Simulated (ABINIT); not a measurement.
# GaGe3 (Fm-3m) in ABINIT: reference runs

Aim: a first look at GaGe3 with PBEsol, on the cell as given and on a disturbed one.

Program: ABINIT 10.8.3 (patched build). These are calculated values, not measurements. Logs are shortened: lines on timing, memory, paths and dates and some standing lists are left out, and cuts for length are marked. The log counts tension as positive stress, the text compression.

## (1) The crystal as given

The structure is cubic, space group Fm-3m (No. 225). Conventional cell: a = 6.774 Å, b = 6.774 Å, c = 6.774 Å, α = 90.00°, β = 90.00°, γ = 90.00°. Ge (site symmetry m-3m) has 8 Ge at 2.93 Å as nearest neighbours. Ge (site symmetry -43m) has 4 Ge at 2.93 Å and 4 Ga at 2.93 Å as nearest neighbours. Around Ga (site symmetry m-3m) lie 8 Ge at 2.93 Å.

The cell comes from a database or a generator and needn't be the stable form of this composition.

## (2) Single point, PBEsol (atoms moved at random, drawn with an rms of 0.05 Å)

run.abi reads:

```
# Pseudopotentials
pp_dirpath "./"
pseudos "Ge.upf, Ga.upf"

# Structure
acell 3*1.0
rprim
     0.0000000000     6.4008179684     6.4008179684
     6.4008179684     0.0000000000     6.4008179684
     6.4008179684     6.4008179684     0.0000000000
ntypat 2
znucl 32 31
natom 4
typat 1 1 1 2
xcart
     6.3739857394     6.4135171912     6.4552249211
     9.5880092635     9.6372571569     9.6729929236
     3.2456115607     3.2071426447     3.2269595771
    -0.0449145397     0.1311719626    -0.0502720243
chkprim 0
chksymtnons 0
tolsym 1.0e-6

# Plane-wave basis
ecut 40.0

# k points
kptopt 1
ngkpt 7 7 7
nshiftk 1
shiftk 0.0 0.0 0.0

# Exchange and correlation
ixc -116133

# Bands and occupations
nband 33
occopt 3
tsmear 0.05 eV

# SCF cycle
nstep 100
tolvrs 1.0e-10

# Output
iomode 3
prtwf 0
prteig 0
prtebands 0
enunit 1
prtden 1
prtvha 1
prtvclmb 1
prtpot 1
prtelf 1
```

Potentials or basis: PseudoDojo NC SR PBEsol v0.4.1 standard.

Run with:

```sh
$ abinit run.abi > log 2>&1
```

run.abo:

```text
.Version 10.8.3 of ABINIT
 Symmetries : space group P1 (#  1); Bravais aP (primitive triclinic)
================================================================================
 Values of the parameters that define the memory need of the present run
     intxc =       0    ionmov =       0      iscf =       7    lmnmax =       6
     lnmax =       6     mgfft =      54  mpssoang =       3    mqgrid =    3001
     natom =       4  nloc_mem =       1    nspden =       1   nspinor =       1
    nsppol =       1      nsym =       1    n1xccc =    2501    ntypat =       2
    occopt =       3   xclevel =       2
       mpw =        6359          nfft =      157464          nkpt =         172
================================================================================
================================================================================

--------------------------------------------------------------------------------
------------- Echo of variables that govern the present computation ------------
--------------------------------------------------------------------------------
 -outvars: echo values of preprocessed input variables --------
            acell      1.0000000000E+00  1.0000000000E+00  1.0000000000E+00 Bohr
              amu      7.26100000E+01  6.97230000E+01
          chkprim           0
      chksymtnons           0
             ecut      4.00000000E+01 Hartree
           enunit           1
                       outvar_i_n : Printing only first  50 k-points.
              ixc     -116133
                       outvar_i_n : Printing only first  50 k-points.
         kptrlatt        7    0    0      0    7    0      0    0    7
          kptrlen      6.33648651E+01
            natom           4
            nband          33
            ngfft          54      54      54
             nkpt         172
            nstep         100
             nsym           1
           ntypat           2
                       prtocc : prtvol=0, do not print more k-points.
           occopt           3
        prtebands           0
           prteig           0
           prtelf           1
           prtpot           1
         prtvclmb           1
           prtvha           1
            prtwf           0
            rprim      0.0000000000E+00  6.4008179684E+00  6.4008179684E+00
                       6.4008179684E+00  0.0000000000E+00  6.4008179684E+00
                       6.4008179684E+00  6.4008179684E+00  0.0000000000E+00
          spgroup           1
           tolsym      1.00000000E-06
           tolvrs      1.00000000E-10
           tsmear      1.83746611E-03 Hartree
            typat      1  1  1  2
                       outvars : Printing only first  50 k-points.
           xangst      3.3729679936E+00  3.3938871370E+00  3.4159579172E+00
                       5.0737559967E+00  5.0998168596E+00  5.1187274129E+00
                       1.7175036722E+00  1.6971467985E+00  1.7076334675E+00
                      -2.3767750831E-02  6.9413213270E-02 -2.6602809587E-02
            xcart      6.3739857394E+00  6.4135171912E+00  6.4552249211E+00
                       9.5880092635E+00  9.6372571569E+00  9.6729929236E+00
                       3.2456115607E+00  3.2071426447E+00  3.2269595771E+00
                      -4.4914539700E-02  1.3117196260E-01 -5.0272024300E-02
             xred      5.0733800000E-01  5.0116200000E-01  4.9464599999E-01
                       7.5945299999E-01  7.5175900000E-01  7.4617600000E-01
                       2.4906900000E-01  2.5507900000E-01  2.5198300000E-01
                       9.8280000010E-03 -1.7681999997E-02  1.0664999995E-02
            znucl       32.00000   31.00000

================================================================================

 chkinp: Checking input parameters for consistency.

================================================================================
== DATASET  1 ==================================================================

--- !DatasetInfo
iteration_state: {dtset: 1, }
dimensions: {natom: 4, nkpt: 172, mband: 33, nsppol: 1, nspinor: 1, nspden: 1, mpw: 6359, }
cutoff_energies: {ecut:  40.0, pawecutdg:  -1.0, }
electrons: {nelect:   5.50000000E+01, charge:   0.00000000E+00, occopt:   3.00000000E+00, tsmear:   1.83746611E-03, }
meta: {optdriver: 0, ionmov: 0, optcell: 0, iscf: 7, paral_kgb: 0, }
...

 Real(R)+Recip(G) space primitive vectors, cartesian coordinates (Bohr,Bohr^-1):
 R(1)=  0.0000000  6.4008180  6.4008180  G(1)= -0.0781150  0.0781150  0.0781150
 R(2)=  6.4008180  0.0000000  6.4008180  G(2)=  0.0781150 -0.0781150  0.0781150
 R(3)=  6.4008180  6.4008180  0.0000000  G(3)=  0.0781150  0.0781150 -0.0781150
 Unit cell volume ucvol=  5.2448905E+02 bohr^3
[... 66 lines left out ...]
lattice_vectors:
- [  0.0000000,   6.4008180,   6.4008180, ]
- [  6.4008180,   0.0000000,   6.4008180, ]
- [  6.4008180,   6.4008180,   0.0000000, ]
lattice_lengths: [   9.05212,    9.05212,    9.05212, ]
lattice_angles: [ 60.000,  60.000,  60.000, ] # degrees, (23, 13, 12)
lattice_volume:   5.2448905E+02
convergence: {deltae: -6.878E-12, res2:  4.595E-12, residm:  3.037E-04, diffor: null, }
etotal    :  -3.43926055E+02
entropy   :   0.00000000E+00
fermie    :   1.90033765E-01
cartesian_stress_tensor: # hartree/bohr^3
- [  1.30147839E-04,   2.22234561E-07,  -1.01271996E-06, ]
- [  2.22234561E-07,   1.28920785E-04,   2.64792648E-06, ]
- [ -1.01271996E-06,   2.64792648E-06,   1.29067173E-04, ]
pressure_GPa:  -3.8064E+00
xred      :
- [  5.0734E-01,   5.0116E-01,   4.9465E-01, Ge]
- [  7.5945E-01,   7.5176E-01,   7.4618E-01, Ge]
- [  2.4907E-01,   2.5508E-01,   2.5198E-01, Ge]
- [  9.8280E-03,  -1.7682E-02,   1.0665E-02, Ga]
cartesian_forces: # hartree/bohr
- [  3.81324313E-04,   5.47663066E-04,  -5.08063622E-04, ]
- [  1.64793134E-04,   3.50167165E-04,  -1.05562566E-03, ]
- [ -1.44355038E-03,   1.21280529E-03,  -4.47248454E-04, ]
- [  8.97432933E-04,  -2.11063552E-03,   2.01093773E-03, ]
force_length_stats: {min:   8.38732204E-04, max:   3.05025224E-03, mean:   1.73775920E-03, }
...

 Integrated electronic density in atomic spheres:
 ------------------------------------------------
 Atom  Sphere_radius  Integrated_density
    1        2.00000         11.44468755
    2        2.00000         11.44550812
    3        2.00000         11.44158121
    4        2.00000         10.76458351
================================================================================

 ----iterations are completed or convergence reached----

 Mean square residual over all n,k,spin=   23.896E-08; max=  30.365E-05
 reduced coordinates (array xred) for    4 atoms
       0.507338000000      0.501161999995      0.494645999993
       0.759452999991      0.751758999999      0.746176000002
       0.249068999997      0.255078999998      0.251983000003
       0.009828000001     -0.017681999997      0.010664999995
 rms dE/dt=  7.5265E-03; max dE/dt=  1.2103E-02; dE/dt below (all hartree)
    1      -0.000253471249      0.000811181472     -0.005946394816
    2       0.004515508976      0.005702003041     -0.003296282840
    3      -0.004900192340      0.012102605367      0.001476841633
    4       0.000638144951     -0.018616004999      0.007765373191

 cartesian coordinates (angstrom) at end:
    1      3.37296799362293     3.39388713701521     3.41595791718181
    2      5.07375599672896     5.09981685958354     5.11872741292250
    3      1.71750367220058     1.69714679853905     1.70763346754802
    4     -0.02376775083131     0.06941321327025    -0.02660280958747

 cartesian forces (hartree/bohr) at end:
    1      0.00038132431257     0.00054766306644    -0.00050806362237
    2      0.00016479313372     0.00035016716487    -0.00105562565687
    3     -0.00144355037935     0.00121280528576    -0.00044724845397
    4      0.00089743293306    -0.00211063551707     0.00201093773321
 frms,max,avg= 1.1190173E-03 2.1106355E-03   1.305E-08  5.026E-09 -4.649E-09 h/b

 cartesian forces (eV/Angstrom) at end:
    1      0.01960848454483     0.02816196717595    -0.02612568188966
    2      0.00847400364741     0.01800631959218    -0.05428245379397
    3     -0.07423034506281     0.06236495528232    -0.02299844019408
    4      0.04614785687057    -0.10853324205046     0.10340657587770
 frms,max,avg= 5.7542181E-02 1.0853324E-01   6.711E-07  2.585E-07 -2.391E-07 e/A
 length scales=  1.000000000000  1.000000000000  1.000000000000 bohr
              =  0.529177210544  0.529177210544  0.529177210544 angstroms
 Fermi (or HOMO) energy (eV) =   5.17108   Average Vxc (eV)= -11.34214
 Eigenvalues (   eV  ) for nkpt= 172  k points:
 kpt#   1, nband= 33, wtk=  0.00292, kpt=  0.0000  0.0000  0.0000 (reduced coord)
 -19.49300  -19.49286  -19.48774  -19.48578  -19.48522  -19.46775  -19.46765  -19.46746
 -19.42819  -19.42797  -19.41710  -19.41702  -19.40583  -19.40538  -19.40347   -9.53079
  -9.52943   -9.52753   -9.50402   -9.50385   -7.28079   -0.55217    0.57297    3.59009
   3.61641    3.62726    3.88363    3.92008    3.96113    4.09011    5.44804    5.47136
   5.56082
 prteigrs : prtvol=0 or 1, do not print more k-points.

--- !EnergyTerms
iteration_state     : {dtset: 1, }
comment             : Components of total free energy in Hartree
kinetic             :  2.63585854924803E+02
hartree             :  8.76696260697080E+01
xc                  : -8.54030984167300E+01
Ewald energy        : -2.15024341438190E+02
psp_core            :  1.22808525040544E+01
local_psp           : -2.27282341163608E+02
non_local_psp       : -1.79752248986446E+02
internal            : -3.43925696506408E+02
'-kT*entropy'       : -3.58140272972581E-04
total_energy        : -3.43926054646681E+02
total_energy_eV     : -9.35870471304721E+03
band_energy         : -2.48721950142736E+01
...

 Cartesian components of stress tensor (hartree/bohr^3)
  sigma(1 1)=  1.30147839E-04  sigma(3 2)=  2.64792648E-06
  sigma(2 2)=  1.28920785E-04  sigma(3 1)= -1.01271996E-06
  sigma(3 3)=  1.29067173E-04  sigma(2 1)=  2.22234561E-07

-Cartesian components of stress tensor (GPa)         [Pressure= -3.8064E+00 GPa]
- sigma(1 1)=  3.82908162E+00  sigma(3 2)=  7.79046866E-02
- sigma(2 2)=  3.79298046E+00  sigma(3 1)= -2.97952499E-02
- sigma(3 3)=  3.79728733E+00  sigma(2 1)=  6.53836652E-03

== END DATASET(S) ==============================================================
================================================================================

 -outvars: echo values of variables after computation  --------
            acell      1.0000000000E+00  1.0000000000E+00  1.0000000000E+00 Bohr
           etotal     -3.4392605465E+02
            fcart      3.8132431257E-04  5.4766306644E-04 -5.0806362237E-04
                       1.6479313372E-04  3.5016716487E-04 -1.0556256569E-03
                      -1.4435503794E-03  1.2128052858E-03 -4.4724845397E-04
                       8.9743293306E-04 -2.1106355171E-03  2.0109377332E-03
            rprim      0.0000000000E+00  6.4008179684E+00  6.4008179684E+00
                       6.4008179684E+00  0.0000000000E+00  6.4008179684E+00
                       6.4008179684E+00  6.4008179684E+00  0.0000000000E+00
           strten      1.3014783885E-04  1.2892078544E-04  1.2906717315E-04
                       2.6479264780E-06 -1.0127199617E-06  2.2223456098E-07
           xangst      3.3729679936E+00  3.3938871370E+00  3.4159579172E+00
                       5.0737559967E+00  5.0998168596E+00  5.1187274129E+00
                       1.7175036722E+00  1.6971467985E+00  1.7076334675E+00
                      -2.3767750831E-02  6.9413213270E-02 -2.6602809587E-02
             xred      5.0733800000E-01  5.0116200000E-01  4.9464599999E-01
                       7.5945299999E-01  7.5175900000E-01  7.4617600000E-01
                       2.4906900000E-01  2.5507900000E-01  2.5198300000E-01
                       9.8280000010E-03 -1.7681999997E-02  1.0664999995E-02
 Calculation completed.
```

Run time: 39 min. Hardware: 1 thread of Arm Neoverse V1, shared host; peak memory 0.64 GiB.

Results:

```
Free energy                                           : -9358.7047 eV
Pressure                                              : -3.8 GPa
Largest force                                         : 0.157 eV/Å
Band gap on the k mesh                                : none (metal or under the smearing width)
Valence electrons inside the program's atomic spheres : Ge 11.44, 11.45; Ga 10.76
```

Forces on the atoms (eV/Å):
```
Ge   0.020  0.028 -0.026
Ge   0.008  0.018 -0.054
Ge  -0.074  0.062 -0.023
Ga   0.046 -0.109  0.103
```

Levels at points of the mesh, in eV from the Fermi level:
| k point | band 24 | band 25 | band 26 | band 27 | band 28 | band 29 | band 30 | band 31 |
| --- | --- | --- | --- | --- | --- | --- | --- | --- |
| (0.00, 0.00, 0.00) | -1.58 | -1.55 | -1.54 | -1.29 | -1.25 | -1.21 | -1.08 | 0.28 |

## (3) Single point, PBEsol

run.abi reads:

```
pp_dirpath "./"
pseudos "Ge.upf, Ga.upf"

acell 3*1.0
rprim
     0.0000000000     6.4008179684     6.4008179684
     6.4008179684     0.0000000000     6.4008179684
     6.4008179684     6.4008179684     0.0000000000
ntypat 2
znucl 32 31
natom 4
typat 1 1 1 2
xred
     0.5000000000     0.5000000000     0.5000000000
     0.7500000000     0.7500000000     0.7500000000
     0.2500000000     0.2500000000     0.2500000000
     0.0000000000     0.0000000000     0.0000000000

ecut 40.0

kptopt 1
ngkpt 7 7 7
nshiftk 1
shiftk 0.0 0.0 0.0

ixc -116133

nband 33
occopt 3
tsmear 0.00183747

nstep 100
tolvrs 1.0e-10

iomode 3
prtwf 0
prteig 0
prtebands 0
enunit 2
prtden 1
prtvha 1
prtvclmb 1
prtpot 1
prtelf 1
```

Potentials or basis: PseudoDojo NC SR PBEsol v0.4.1 standard.

Run with:

```sh
$ abinit run.abi > log 2>&1
```

run.abo:

```text
.Version 10.8.3 of ABINIT
 Symmetries : space group Fm -3 m (#225); Bravais cF (face-center cubic)
================================================================================
 Values of the parameters that define the memory need of the present run
     intxc =       0    ionmov =       0      iscf =       7    lmnmax =       6
     lnmax =       6     mgfft =      54  mpssoang =       3    mqgrid =    3001
     natom =       4  nloc_mem =       1    nspden =       1   nspinor =       1
    nsppol =       1      nsym =      48    n1xccc =    2501    ntypat =       2
    occopt =       3   xclevel =       2
       mpw =        6359          nfft =      157464          nkpt =          20
================================================================================
================================================================================

--------------------------------------------------------------------------------
------------- Echo of variables that govern the present computation ------------
[... 260 lines left out ...]
            acell      1.0000000000E+00  1.0000000000E+00  1.0000000000E+00 Bohr
           etotal     -3.4392633585E+02
            fcart      5.2584006381E-30  2.6292003191E-30 -5.2584006381E-30
                       2.1033602552E-29 -1.8404402233E-29  1.0516801276E-29
                      -3.1550403829E-29  1.3146001595E-29  7.0064923216E-46
                       5.2584006381E-30  2.6292003191E-30 -5.2584006381E-30
            rprim      0.0000000000E+00  6.4008179684E+00  6.4008179684E+00
                       6.4008179684E+00  0.0000000000E+00  6.4008179684E+00
                       6.4008179684E+00  6.4008179684E+00  0.0000000000E+00
           strten      1.3248328169E-04  1.3248328169E-04  1.3248328169E-04
                       0.0000000000E+00  0.0000000000E+00  0.0000000000E+00
           xangst      3.3871669977E+00  3.3871669977E+00  3.3871669977E+00
                       5.0807504966E+00  5.0807504966E+00  5.0807504966E+00
                       1.6935834989E+00  1.6935834989E+00  1.6935834989E+00
                       0.0000000000E+00  0.0000000000E+00  0.0000000000E+00
             xred      5.0000000000E-01  5.0000000000E-01  5.0000000000E-01
                       7.5000000000E-01  7.5000000000E-01  7.5000000000E-01
                       2.5000000000E-01  2.5000000000E-01  2.5000000000E-01
                       0.0000000000E+00  0.0000000000E+00  0.0000000000E+00
 Calculation completed.
```

It took 3.8 min on 1 thread of Arm Neoverse V2, shared host; peak memory 0.16 GiB.

Results:

```yaml
Free_energy: -9358.7124 eV
Pressure: -3.9 GPa
Band_gap_on_the_k_mesh: none (metal or under the smearing width)
Valence_electrons_inside_the_program's_atomic_spheres: Ge 11.44, 11.43; Ga 10.76
```

Levels at points of the mesh, in eV from the Fermi level:
| k point | band 26 | band 27 | band 28 | band 29 | band 30 | band 31 |
| --- | --- | --- | --- | --- | --- | --- |
| (0.00, 0.00, 0.00) | -1.52 | -1.24 | -1.24 | -1.24 | -1.16 | 0.31 |
